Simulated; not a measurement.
Program: an electronic-structure code.

The input (input.yaml):

```yaml
accuracy: low
crystal:
  lattice:
    - [-4.682, -4.682, 0.0]
    - [4.682, -4.682, 0.0]
    - [0.0, 0.0, 6.311]
  atoms:
    - { symbol: Si, position: [0.16407695, 0.50586467, 0.00249542] }
    - { symbol: Si, position: [0.01489893, 0.15611617, 0.26742922] }
    - { symbol: Si, position: [0.82028708, 0.51571139, 0.48432651] }
    - { symbol: Si, position: [-0.02591234, 0.82210547, 0.75965677] }
    - { symbol: O, position: [0.32559706, 0.55933138, 0.19036683] }
    - { symbol: O, position: [0.96530413, 0.31118716, 0.45969678] }
    - { symbol: O, position: [0.71503118, 0.50968962, 0.7192945] }
    - { symbol: O, position: [-0.01739486, 0.66581196, 0.96905938] }
    - { symbol: O, position: [0.95394945, 0.72167076, 0.51685093] }
    - { symbol: O, position: [0.72194324, 0.55660648, 0.24169635] }
    - { symbol: O, position: [0.06761065, 0.28601609, 0.05427952] }
    - { symbol: O, position: [0.29566962, 0.49231346, 0.77005724] }
    - { symbol: Si, position: [0.66043354, 0.0460421, -0.0060612] }
    - { symbol: Si, position: [0.522245, 0.69935136, 0.22686295] }
    - { symbol: Si, position: [0.32083112, -0.0616606, 0.54362938] }
    - { symbol: Si, position: [0.50991399, 0.37901535, 0.71712649] }
    - { symbol: O, position: [0.80726162, 0.03813004, 0.19549129] }
    - { symbol: O, position: [0.49083749, 0.79023244, 0.45656125] }
    - { symbol: O, position: [0.19149398, 0.92748088, 0.74913408] }
    - { symbol: O, position: [0.56659186, 0.26708161, 0.9701608] }
    - { symbol: O, position: [0.46726315, 0.11729553, 0.63794022] }
    - { symbol: O, position: [0.18041068, 0.01977351, 0.35573493] }
    - { symbol: O, position: [0.51177633, 0.85738624, 0.02195124] }
    - { symbol: O, position: [0.8153882, 0.99703785, 0.78859889] }
    - { symbol: As, position: [0.47087507, 0.29206643, 0.35672428], spin: 1.0 }
magnetization:
  spin_polarized: true
basis:
  ecutwfc: 420.0
kpoints:
  mp_grid: { grid: [2, 2, 2] }
hamiltonian:
  xc: pbe
  pseudopotentials: { kind: paw, paw: { folder: soft_1 } }
scf:
  occupations: { method: fermi_dirac, width: 0.02 }
  lower_state_search: "off"
  max_iter: 89
md:
  timestep: 1.5
  n_steps: 25
  ensemble: nvt_langevin
  initial_velocities: maxwell_boltzmann
  seed: 982511
```

Command:

```bash
$ dft run input.yaml --threads 2 --pin off --max-ram 5120MiB --backend cpu --events-out ev --progress --plain --runs-dir out
```

**Question.** What does the program answer?

**Answer.** The program refused the input.

```
Error: invalid value for `md.temperature`: is required — the nvt_* ensembles, npt_langevin and the maxwell_boltzmann velocity draw need a target temperature in K
```

Timing: the PBE dynamics run behind this (25 atoms in its input) lasted 0.02 s of wall time on 2 threads of Arm Neoverse V2. The host was shared, and the program was a development build.
